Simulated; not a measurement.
**RhPb (P6/mmm): the equilibrium volume**

Aim: the volume at which the pressure of RhPb (P6/mmm) vanishes.

Program: an electronic-structure code. Level of theory: DFT PBEsol, scalar-relativistic, plane waves, PAW. These are calculated values, not measurements.

1 further run of the same task is left out (it didn't finish).

## Step 1: The starting structure

Symmetry: P6/mmm, No. 191, hexagonal system. The conventional cell has a = 5.735 Å, b = 5.735 Å, c = 4.473 Å, α = 90.00°, β = 90.00°, γ = 120.00°. Rh (site symmetry mmm) has 6 Pb at 2.78 to 2.87 Å and 4 Rh at 2.87 Å in its first shell of neighbours. Pb (site symmetry -6m2) is surrounded by 6 Rh at 2.78 Å. Pb (site symmetry 6/mmm) is surrounded by 6 Rh at 2.87 Å.

Structure file:

```xyz
6
Lattice="5.7351 0.0000 0.0000 -2.8676 4.9668 0.0000 0.0000 0.0000 4.4726" Properties=species:S:1:pos:R:3 pbc="T T T"
Rh    2.8676    0.0000    0.0000
Rh    1.4338    2.4834    0.0000
Rh   -1.4338    2.4834    0.0000
Pb    0.0000    3.3112    2.2363
Pb    2.8676    1.6556    2.2363
Pb    0.0000    0.0000    0.0000
```

## Step 2: Relaxing cell and atoms

The input, input.yaml:

```yaml
crystal:
  lattice:
    - [5.7351469102, 0.0, 0.0]
    - [-2.8675734551, 4.9667829187, 0.0]
    - [0.0, 0.0, 4.4725669006]
  atoms:
    - { symbol: Rh, position: [0.5, 0.0, 0.0] }
    - { symbol: Rh, position: [0.5, 0.5, 0.0] }
    - { symbol: Rh, position: [0.0, 0.5, 0.0] }
    - { symbol: Pb, position: [0.3333333333, 0.6666666667, 0.5] }
    - { symbol: Pb, position: [0.6666666667, 0.3333333333, 0.5] }
    - { symbol: Pb, position: [0.0, 0.0, 0.0] }
basis:
  ecutwfc: 420
  ecutrho_ratio: 4
kpoints:
  mp_grid: { grid: [6, 6, 6] }
hamiltonian:
  xc: pbesol
scf:
  occupations: { method: gaussian, width: 0.05 }
output:
  forces: true
  stress: true
  eigenvalues: true
relax:
  f_tol: 0.01
  max_steps: 60
  cell: { stress_tol: 0.04 }
```

On the command line:

```console
> dft run input.yaml --threads 4 --pin off --max-ram 7168MiB --backend cpu --events-out ev --progress --plain --runs-dir out
```

The program printed:

```text
Warning: RAYON_NUM_THREADS=4 ignored (pool sized by the plan → 4); use --threads N
Engine: dft, x86_64-unknown-linux-gnu
Pseudopotentials: kind: paw
Pseudopotential: Rh, paw, valence charge 17, recommended cutoff 420 eV (normal), Rh.paw
Pseudopotential: Pb, paw, valence charge 14, recommended cutoff 420 eV (normal), Pb.paw
Functional definition: PBEsol
  exchange = pbesol_x
  correlation = pbesol_c
Crystal: 6 atoms, lattice volume = 127.402 Å³
Basis set: ecut = 420 eV, 2535 PW (Γ), exchange–correlation on 80×80×60 points (8 copies of the dense FFT grid, shifted against one another)
Bands: 56, of which v1, the nominal top of the filled ones, is band 47 counted from 1 (46 counted from 0)
Symmetry: 24 space group operations
Space group: P6/mmm (ITA 191), of the structure as read, at distance tolerance 5.0e-5 Å
k-points: 28 of 216
Non-local potential: Rh, projectors of the file, l = 0: 3, l = 1: 2, l = 2: 2, l = 3: 1
Non-local potential: Pb, projectors of the file, l = 0: 2, l = 1: 2, l = 2: 2, l = 3: 2
PAW form: soft (Blöchl's): semilocal exchange-correlation on the pseudo side does not see the compensation charge
PAW frozen core: Rh, regenerated for the run's functional, and the local potential with it (the file was generated under x = pbe(κ = 0.804, μ = 0.2195149727645171), c = pbe(β = 0.06672455060314922))
PAW frozen core: Pb, regenerated for the run's functional, and the local potential with it (the file was generated under x = pbe(κ = 0.804, μ = 0.2195149727645171), c = pbe(β = 0.06672455060314922))
PAW one-centre angular grid: Rh, 590 points (default); XC on 64 Gauss nodes
PAW one-centre angular grid: Pb, 590 points (default); XC on 64 Gauss nodes
Initial density: superposition of atomic densities (neutral atoms: chi_scale 0, normalization atom), corrected by the library's trained network
Initial wavefunctions: pseudopotential atomic-orbital guess
Functional: x = pbesol(κ = 0.804, μ = 0.12345679012345678), c = pbesol(β = 0.046)
SCF iter   1: F=—  HF=-54281.427852 eV  |F-HF|=—  |Δ(HF+E_count)|=         —  Δρ=8.28e-3  dr2=8.39e-2  ethr=1.77e-3  ⟨swp⟩=7.6  Hψ=6614  notcnv=0  defer=8
preconditioner: auto → LDOS  [metal: Δε(μ)=0.043 eV  Ē_g=12.541 eV  σ=0.050 eV  W_gap=0.45  n_scr=32 (ndim 8)  ℏωp=27.3 eV  f_vac=0.038  D(μ)=4.41/eV (n_scr^D=26)  β→1.0]
SCF iter   2: F=—  HF=-54281.421579 eV  |F-HF|=—  |Δ(HF+E_count)|=   6.27e-3  Δρ=5.66e-3  dr2=3.16e-2  ethr=9.02e-5  ⟨swp⟩=2.3  Hψ=3193  notcnv=0  defer=88
SCF iter   3: F=—  HF=-54281.412905 eV  |F-HF|=—  |Δ(HF+E_count)|=   8.67e-3  Δρ=1.20e-3  dr2=2.68e-3  ethr=3.39e-5  ⟨swp⟩=2.0  Hψ=2875  notcnv=0  defer=88
SCF iter   4: F=—  HF=-54281.412534 eV  |F-HF|=—  |Δ(HF+E_count)|=   3.71e-4  Δρ=3.25e-4  dr2=1.54e-4  ethr=2.88e-6  ⟨swp⟩=2.0  Hψ=1850  notcnv=0  defer=88
SCF iter   5: F=—  HF=-54281.412511 eV  |F-HF|=—  |Δ(HF+E_count)|=   2.27e-5  Δρ=8.56e-5  dr2=1.56e-5  ethr=1.65e-7  ⟨swp⟩=2.8  Hψ=2395  notcnv=0  defer=88
SCF iter   6: F=—  HF=-54281.412481 eV  |F-HF|=—  |Δ(HF+E_count)|=   2.96e-5  Δρ=1.65e-5  dr2=4.95e-7  ethr=1.68e-8  ⟨swp⟩=2.2  Hψ=2146  notcnv=0  defer=88
SCF iter   7: F=-54281.412482 eV  HF=-54281.412482 eV  |F-HF|=8.50e-9  |Δ(HF+E_count)|=   1.32e-7  Δρ=6.20e-6  dr2=7.10e-8  ethr=1.08e-10  ⟨swp⟩=11.3  Hψ=7842  notcnv=0
SCF 1 converged in 7 iterations: F = -54281.412482 eV  dr2 = 7.10e-8
relax step   1: F+E_penalty+E_count = -54281.41248156 eV  Δ(F+E_penalty+E_count) = +0.000e0 eV  max|allowed force component| = 5.551e-17 eV/Å  Δτ_max = 0.0000 Å  P = -3.752 GPa  Ω = 127.402 Å³  (7 SCF iters, dr2 threshold 1.00e-7 eV, accepted)
Crystal: 6 atoms, lattice volume = 116.575 Å³
Basis set: ecut = 420 eV, 2307 PW (Γ), exchange–correlation on 80×80×60 points (8 copies of the dense FFT grid, shifted against one another)
Initial density: handed on by an earlier stage of this run
Initial wavefunctions: those handed on with the density
iter 1 solved again at ethr=3.18e-5 eV; its pass at ethr=3.10e-3 eV (dr2=2.96e-2 eV) is discarded
SCF iter   1: F=—  HF=-54281.297359 eV  |F-HF|=—  |Δ(HF+E_count)|=         —  Δρ=4.71e-3  dr2=3.15e-2  ethr=3.18e-5  ⟨swp⟩=2.5  Hψ=9043  notcnv=0
preconditioner: auto → LDOS  [metal: Δε(μ)=0.046 eV  Ē_g=13.079 eV  σ=0.050 eV  W_gap=0.46  n_scr=32 (ndim 8)  ℏωp=28.6 eV  f_vac=0.025  D(μ)=3.87/eV (n_scr^D=26)  β→1.0]
SCF iter   2: F=—  HF=-54281.291977 eV  |F-HF|=—  |Δ(HF+E_count)|=   5.38e-3  Δρ=3.49e-3  dr2=1.21e-2  ethr=3.18e-5  ⟨swp⟩=2.4  Hψ=3106  notcnv=0
SCF iter   3: F=—  HF=-54281.288450 eV  |F-HF|=—  |Δ(HF+E_count)|=   3.53e-3  Δρ=7.62e-4  dr2=8.79e-4  ethr=1.31e-5  ⟨swp⟩=2.0  Hψ=3001  notcnv=0
SCF iter   4: F=—  HF=-54281.288220 eV  |F-HF|=—  |Δ(HF+E_count)|=   2.30e-4  Δρ=2.78e-4  dr2=2.25e-4  ethr=9.45e-7  ⟨swp⟩=3.0  Hψ=3065  notcnv=0
SCF iter   5: F=—  HF=-54281.288182 eV  |F-HF|=—  |Δ(HF+E_count)|=   3.87e-5  Δρ=1.09e-4  dr2=9.77e-6  ethr=2.42e-7  ⟨swp⟩=2.0  Hψ=1962  notcnv=0
SCF iter   6: F=—  HF=-54281.288180 eV  |F-HF|=—  |Δ(HF+E_count)|=   1.56e-6  Δρ=2.25e-5  dr2=7.35e-7  ethr=1.05e-8  ⟨swp⟩=2.0  Hψ=2421  notcnv=0
SCF iter   7: F=-54281.288180 eV  HF=-54281.288180 eV  |F-HF|=5.75e-9  |Δ(HF+E_count)|=   9.39e-9  Δρ=5.82e-6  dr2=4.09e-8  ethr=6.45e-10  ⟨swp⟩=7.7  Hψ=6779  notcnv=0
SCF 2 converged in 7 iterations: F = -54281.288180 eV  dr2 = 4.09e-8
relax step   2: F+E_penalty+E_count = -54281.28818029 eV  Δ(F+E_penalty+E_count) = +1.243e-1 eV  max|allowed force component| = 7.401e-17 eV/Å  Δτ_max = 0.0000 Å  P = +8.606 GPa  Ω = 116.575 Å³  energy of the carried Pulay correction = +2.704e-3 eV  (7 SCF iters, dr2 threshold 6.00e-7 eV, rejected (line search))
Crystal: 6 atoms, lattice volume = 123.911 Å³
Basis set: ecut = 420 eV, 2391 PW (Γ), exchange–correlation on 80×80×60 points (8 copies of the dense FFT grid, shifted against one another)
iter 1 solved again at ethr=1.55e-5 eV; its pass at ethr=3.10e-3 eV (dr2=1.45e-2 eV) is discarded
SCF iter   1: F=—  HF=-54281.466908 eV  |F-HF|=—  |Δ(HF+E_count)|=         —  Δρ=3.23e-3  dr2=1.68e-2  ethr=1.55e-5  ⟨swp⟩=2.8  Hψ=8796  notcnv=0
preconditioner: auto → LDOS  [metal: Δε(μ)=0.041 eV  Ē_g=12.722 eV  σ=0.050 eV  W_gap=0.43  n_scr=32 (ndim 8)  ℏωp=27.7 eV  f_vac=0.039  D(μ)=4.36/eV (n_scr^D=26)  β→1.0]
SCF iter   2: F=—  HF=-54281.463983 eV  |F-HF|=—  |Δ(HF+E_count)|=   2.92e-3  Δρ=2.36e-3  dr2=6.12e-3  ethr=1.55e-5  ⟨swp⟩=2.0  Hψ=3081  notcnv=0
SCF iter   3: F=—  HF=-54281.462420 eV  |F-HF|=—  |Δ(HF+E_count)|=   1.56e-3  Δρ=5.54e-4  dr2=5.42e-4  ethr=6.58e-6  ⟨swp⟩=2.0  Hψ=2813  notcnv=0
SCF iter   4: F=—  HF=-54281.462284 eV  |F-HF|=—  |Δ(HF+E_count)|=   1.36e-4  Δρ=2.28e-4  dr2=1.54e-4  ethr=5.83e-7  ⟨swp⟩=3.0  Hψ=2947  notcnv=0
SCF iter   5: F=—  HF=-54281.462268 eV  |F-HF|=—  |Δ(HF+E_count)|=   1.67e-5  Δρ=8.47e-5  dr2=6.58e-6  ethr=1.65e-7  ⟨swp⟩=2.0  Hψ=1953  notcnv=0
SCF iter   6: F=—  HF=-54281.462239 eV  |F-HF|=—  |Δ(HF+E_count)|=   2.86e-5  Δρ=1.79e-5  dr2=5.70e-7  ethr=7.07e-9  ⟨swp⟩=2.0  Hψ=2465  notcnv=0
SCF iter   7: F=—  HF=-54281.462239 eV  |F-HF|=—  |Δ(HF+E_count)|=   2.63e-8  Δρ=6.12e-6  dr2=6.10e-8  ethr=6.13e-10  ⟨swp⟩=2.0  Hψ=2112  notcnv=0
SCF iter   8: F=—  HF=-54281.462239 eV  |F-HF|=—  |Δ(HF+E_count)|=   1.42e-8  Δρ=1.51e-6  dr2=4.18e-9  ethr=6.56e-11  ⟨swp⟩=2.0  Hψ=2484  notcnv=0
SCF iter   9: F=—  HF=-54281.462239 eV  |F-HF|=—  |Δ(HF+E_count)|=  5.60e-10  Δρ=5.56e-7  dr2=2.96e-10  ethr=4.50e-12  ⟨swp⟩=2.1  Hψ=2490  notcnv=0
SCF iter  10: F=-54281.462239 eV  HF=-54281.462239 eV  |F-HF|=1.46e-11  |Δ(HF+E_count)|=  4.37e-11  Δρ=1.29e-7  dr2=1.91e-11  ethr=1.00e-12  ⟨swp⟩=6.1  Hψ=6542  notcnv=0
SCF 3 converged in 10 iterations: F = -54281.462239 eV  dr2 = 1.91e-11
relax step   3: F+E_penalty+E_count = -54281.46223904 eV  Δ(F+E_penalty+E_count) = -4.976e-2 eV  max|allowed force component| = 9.098e-17 eV/Å  Δτ_max = 0.0000 Å  P = -0.496 GPa  Ω = 123.911 Å³  energy of the carried Pulay correction = +8.468e-4 eV  (10 SCF iters, accepted)
Crystal: 6 atoms, lattice volume = 123.442 Å³
iter 1 solved again at ethr=6.82e-8 eV; its pass at ethr=3.10e-3 eV (dr2=6.34e-5 eV) is discarded
SCF iter   1: F=—  HF=-54281.463259 eV  |F-HF|=—  |Δ(HF+E_count)|=         —  Δρ=2.48e-4  dr2=8.71e-5  ethr=6.82e-8  ⟨swp⟩=3.0  Hψ=7775  notcnv=0
preconditioner: auto → LDOS  [metal: Δε(μ)=0.045 eV  Ē_g=12.737 eV  σ=0.050 eV  W_gap=0.46  n_scr=32 (ndim 8)  ℏωp=27.8 eV  f_vac=0.035  D(μ)=4.02/eV (n_scr^D=26)  β→1.0]
SCF iter   2: F=—  HF=-54281.463220 eV  |F-HF|=—  |Δ(HF+E_count)|=   3.91e-5  Δρ=1.71e-4  dr2=3.03e-5  ethr=6.82e-8  ⟨swp⟩=2.4  Hψ=2901  notcnv=0
SCF iter   3: F=—  HF=-54281.463210 eV  |F-HF|=—  |Δ(HF+E_count)|=   9.76e-6  Δρ=3.24e-5  dr2=1.79e-6  ethr=3.26e-8  ⟨swp⟩=2.0  Hψ=2790  notcnv=0
SCF iter   4: F=-54281.463209 eV  HF=-54281.463210 eV  |F-HF|=3.68e-7  |Δ(HF+E_count)|=   4.34e-7  Δρ=1.39e-5  dr2=4.95e-7  ethr=6.45e-10  ⟨swp⟩=7.2  Hψ=6828  notcnv=0
SCF 4 converged in 4 iterations: F = -54281.463209 eV  dr2 = 4.95e-7
relax step   4: F+E_penalty+E_count = -54281.46320935 eV  Δ(F+E_penalty+E_count) = -9.703e-4 eV  max|allowed force component| = 1.018e-16 eV/Å  Δτ_max = 0.0000 Å  P = -0.013 GPa  Ω = 123.442 Å³  energy of the carried Pulay correction = +9.639e-4 eV  (4 SCF iters, dr2 threshold 6.00e-7 eV, accepted)
Initial wavefunctions: pseudopotential atomic-orbital guess (no wavefunctions were taken with the density)
iter 1 solved again at ethr=2.50e-8 eV; its pass at ethr=3.10e-3 eV (dr2=2.33e-5 eV) is discarded
SCF iter   1: F=—  HF=-54281.462235 eV  |F-HF|=—  |Δ(HF+E_count)|=         —  Δρ=6.12e-5  dr2=1.37e-6  ethr=2.50e-8  ⟨swp⟩=4.8  Hψ=11860  notcnv=0
preconditioner: auto → LDOS  [metal: Δε(μ)=0.045 eV  Ē_g=12.737 eV  σ=0.050 eV  W_gap=0.46  n_scr=32 (ndim 8)  ℏωp=27.8 eV  f_vac=0.035  D(μ)=4.03/eV (n_scr^D=26)  β→1.0]
SCF iter   2: F=—  HF=-54281.462214 eV  |F-HF|=—  |Δ(HF+E_count)|=   2.11e-5  Δρ=2.23e-5  dr2=4.17e-7  ethr=1.48e-9  ⟨swp⟩=2.0  Hψ=2875  notcnv=0
SCF iter   3: F=—  HF=-54281.462214 eV  |F-HF|=—  |Δ(HF+E_count)|=   1.32e-7  Δρ=7.51e-6  dr2=8.18e-8  ethr=4.49e-10  ⟨swp⟩=2.0  Hψ=2871  notcnv=0
SCF iter   4: F=—  HF=-54281.462214 eV  |F-HF|=—  |Δ(HF+E_count)|=   1.16e-8  Δρ=2.04e-6  dr2=8.07e-9  ethr=8.80e-11  ⟨swp⟩=2.0  Hψ=1934  notcnv=0
SCF iter   5: F=—  HF=-54281.462214 eV  |F-HF|=—  |Δ(HF+E_count)|=  8.44e-10  Δρ=9.53e-7  dr2=1.70e-9  ethr=8.67e-12  ⟨swp⟩=2.0  Hψ=2231  notcnv=0
SCF iter   6: F=-54281.462214 eV  HF=-54281.462214 eV  |F-HF|=1.46e-11  |Δ(HF+E_count)|=  2.62e-10  Δρ=1.32e-7  dr2=1.32e-11  ethr=1.00e-12  ⟨swp⟩=5.6  Hψ=7871  notcnv=0
SCF 5 converged in 6 iterations: F = -54281.462214 eV  dr2 = 1.32e-11
relax step   5: F+E_penalty+E_count = -54281.46221411 eV  Δ(F+E_penalty+E_count) = +9.952e-4 eV  max|allowed force component| = 5.551e-17 eV/Å  Δτ_max = 0.0000 Å  P = -0.010 GPa  Ω = 123.442 Å³  stress off target by 2.35e-2 GPa  SCF on the basis re-selected at this cell (its energy is not comparable with the rows above)  (6 SCF iters)
basis re-selected at this cell: Δ(F+E_penalty+E_count) = +9.952e-4 eV, ΔP = +0.003 GPa vs the last step (what re-selecting the basis moved, of the pressure what is left beyond the Pulay correction that the steps carried, after the strain that the cell walked since its last selection, with what the two solves' SCF thresholds leave and, on support functions, any second-order correction that the steps lacked; it is no measure of the basis error at this ecutwfc). This SCF's stress stands 2.35e-2 GPa from its target on what of the cell is left free (relax.cell.stress_tol is 4.00e-2 GPa) and its largest allowed force component is 5.55e-17 eV/Å (relax.f_tol is 1.00e-2 eV/Å): within both
SCF converged after 6 iterations
Free energy (F): -54281.462214 eV
Harris-Foulkes:  -54281.462214 eV  (|F-HF|=1.46e-11)
Internal energy: -54281.457170 eV  (E = F + TS)
E sigma→0 (E₀):  -54281.459692 eV
Entropy (-TS):   -0.005044 eV (-0.841 meV/atom)
Fermi energy:    15.393390 eV
--- Per-component energies (eV) ---
  E_band       = -507.335995
  E_kinetic    = 2607.622186
  E_local      = -9872.463622  (includes V_loc(G=0)·N_el)
  E_nonlocal   = 2137.179027
  E_hartree    = 3852.660555
  E_xc         = -1317.350016
  E_vxc        = -1231.285463  (∫ρ·V_xc dr)
  E_paw        = -41358.784567  (= ΣΔE_a)
  E_vpaw       = -1853.711639  (= ΣTr[D̂ρ^β])
  E_aug_tail   = 0.002578  (compensation charges beyond the density's cutoff)
  E_ewald      = -10331.338261
  E_core_change = 1.014949  (= ΣΔE_core)
  E_smearing   = -0.005044  (= −TS)
  E_closure    = -0.000000  (closes the sum)
  Σ components = -54281.462214   (vs F -54281.462214, Δ=0.00e0)
--- Forces (eV/Å), atoms counted from 1 ---
  atom   1  Rh     0.00000000    -0.00000000     0.00000000
  atom   2  Rh     0.00000000     0.00000000     0.00000000
  atom   3  Rh     0.00000000     0.00000000     0.00000000
  atom   4  Pb     0.00000000     0.00000000     0.00000000
  atom   5  Pb     0.00000000    -0.00000000     0.00000000
  atom   6  Pb     0.00000000     0.00000000     0.00000000
  max |Σ_I F_I| component: 1.85e-17 eV/Å
--- Stress (GPa, compression-positive) ---
       -0.003136       0.000000       0.000000
        0.000000      -0.003136       0.000000
        0.000000       0.000000      -0.023456
  P = ⅓ Tr σ = -0.0099 GPa (-0.099 kbar)
--- Band table (eV; the first three rows and the last of 28) ---
  k-point 0: bands = ["-62.5604", "-62.5303", "-62.5303", "-30.7394", "-30.5661", "-30.5528", "-30.5528", "-30.5306", "-30.5306", "-30.3891", "-30.3891", "-30.3665", "-1.6750", "-1.6154", "-1.6154", "-1.6002", "-1.5722", "-1.5722", "-1.5342", "-1.5342", "-1.4624", "-1.4624", "-1.4498", "-1.4498", "-1.4333", "-1.4333", "-1.3819", "3.7888", "6.5716", "8.2887", "10.5732", "11.0458", "11.0458", "11.1258", "12.1966", "12.1966", "12.9310", "12.9310", "13.4013", "13.4013", "13.5465", "14.3897", "14.4738", "14.4738", "14.5033", "14.5033", "15.3415", "16.0249", "17.4154", "17.4154", "18.4118", "19.1243", "19.8396", "19.8396", "20.6441", "22.1096"]
  k-point 1: bands = ["-62.5603", "-62.5303", "-62.5303", "-30.7389", "-30.5670", "-30.5529", "-30.5529", "-30.5306", "-30.5306", "-30.3892", "-30.3892", "-30.3665", "-1.6636", "-1.6122", "-1.6122", "-1.5881", "-1.5717", "-1.5717", "-1.5635", "-1.5635", "-1.4582", "-1.4582", "-1.4494", "-1.4494", "-1.4177", "-1.4177", "-1.3902", "4.0096", "6.5379", "7.9277", "10.7701", "11.3033", "11.3087", "11.3087", "12.2401", "12.2401", "12.5609", "12.5609", "12.9340", "13.8063", "13.8063", "14.3666", "14.4671", "14.4671", "14.4799", "14.4799", "15.4372", "16.0253", "16.8700", "16.8700", "17.3944", "19.2896", "19.7023", "19.7023", "20.3757", "21.7814"]
  k-point 2: bands = ["-62.5603", "-62.5303", "-62.5303", "-30.7378", "-30.5688", "-30.5531", "-30.5531", "-30.5304", "-30.5304", "-30.3892", "-30.3892", "-30.3665", "-1.6431", "-1.6183", "-1.6183", "-1.5954", "-1.5954", "-1.5777", "-1.5777", "-1.5616", "-1.4460", "-1.4460", "-1.4374", "-1.4374", "-1.4081", "-1.4081", "-1.4069", "4.6169", "6.3073", "7.4628", "9.9353", "11.7906", "11.7906", "12.1669", "12.1669", "12.4228", "12.6367", "12.6367", "12.8264", "14.2618", "14.2618", "14.3212", "14.4392", "14.4392", "14.4856", "14.4856", "15.1611", "15.4924", "15.4924", "16.0261", "16.4239", "17.1729", "19.3331", "19.3331", "21.0945", "21.0945"]
  k-point 27: bands = ["-62.5452", "-62.5452", "-62.5303", "-30.6085", "-30.6085", "-30.5501", "-30.5501", "-30.5304", "-30.4847", "-30.4597", "-30.4166", "-30.4166", "-1.7229", "-1.6321", "-1.6151", "-1.6151", "-1.6013", "-1.5388", "-1.5388", "-1.5291", "-1.5291", "-1.4188", "-1.4188", "-1.4170", "-1.3826", "-1.3826", "-1.3152", "6.1831", "6.1831", "6.7162", "10.5523", "10.5523", "10.5738", "11.8121", "11.8121", "12.3344", "12.4885", "12.4885", "13.0234", "13.0234", "13.5700", "13.8831", "14.0935", "14.0935", "14.2217", "14.2217", "14.7156", "14.8358", "16.6593", "18.3713", "18.3713", "19.5756", "19.7152", "19.7152", "22.2253", "24.3623"]
--- Relaxed structure (4 steps of the walk, 3 accepted, 1 SCFs on fresh bases) ---
  F+E_penalty+E_count = -54281.46221411 eV   max|allowed force component| = 5.551e-17 eV/Å   (the final SCF, on the basis selected at the relaxed cell)
  cell:  # Å, volume = 123.4422 Å³
    - [5.662436726329112, 0.0, 0.0]
    - [-2.831218363164556, 4.903814052323004, 0.0]
    - [0.0, 0.0, 4.445557543278632]
  atoms:
    - { symbol: Rh, position: [0.5, 1.0097970146110168e-37, 0.0] }
    - { symbol: Rh, position: [0.5, 0.5, 0.0] }
    - { symbol: Rh, position: [0.0, 0.5, 0.0] }
    - { symbol: Pb, position: [0.3333333333333333, 0.6666666666666667, 0.5] }
    - { symbol: Pb, position: [0.6666666666666667, 0.3333333333333333, 0.5] }
    - { symbol: Pb, position: [-3.4868236549139074e-38, -3.0293910438328976e-37, 0.0] }
```

Run time: 11 s. Hardware: 4 threads of Intel Xeon Platinum 8488C (Sapphire Rapids), shared host; peak memory 0.65 GiB.

Relaxation path:

| step | energy from step 1 (meV/atom) | largest force component (eV/Å) | pressure (GPa) | volume (Å³/atom) |
| --- | --- | --- | --- | --- |
| 1 | 0.0 | 0.000 | -3.75 | 21.234 |
| 2 | 20.7 | 0.000 | 8.61 | 19.429 |
| 3 | -8.3 | 0.000 | -0.50 | 20.652 |
| 4 | -8.5 | 0.000 | -0.01 | 20.574 |
| 5 | -8.3 | 0.000 | -0.01 | 20.574 |

Step 1 is the start. Step 2 was tried and not accepted. Step 5 repeats the geometry before it on a plane-wave basis chosen anew for the final cell, which shifts the energy by +0.2 meV/atom.

In short: volume 20.574 Å³/atom, pressure -0.01 GPa, a metal on this mesh.

## Step 3: The cell, before and after

How the cell compares, before and after:

| cell as typed | before | after | change |
| --- | --- | --- | --- |
| a (Å) | 5.735 | 5.662 | -1.3 % |
| b (Å) | 5.735 | 5.662 | -1.3 % |
| c (Å) | 4.473 | 4.446 | -0.6 % |
| volume (Å³/atom) | 21.234 | 20.574 | -3.1 % |
| shortest distance (Å) | 2.782 | 2.759 | -0.8 % |
| space group | P6/mmm | P6/mmm | same |

## Step 4: Summary of results

| quantity | value |
| --- | --- |
| volume | 20.574 Å³/atom |
| pressure | -0.01 GPa |
| conventional cell | a = 5.662 Å, b = 5.662 Å, c = 4.446 Å, α = 90.00°, β = 90.00°, γ = 120.00° |
| gap on the mesh | none (metal) |

In words: From the first run shown, the volume went from 21.23 to 20.57 Å³/atom (-3.1 %) in one relaxation, where the pressure is zero within 0.01 GPa. Spin–orbit coupling is left out, though the cell holds Pb; in elements this heavy it can shift levels and gaps by tenths of an eV.
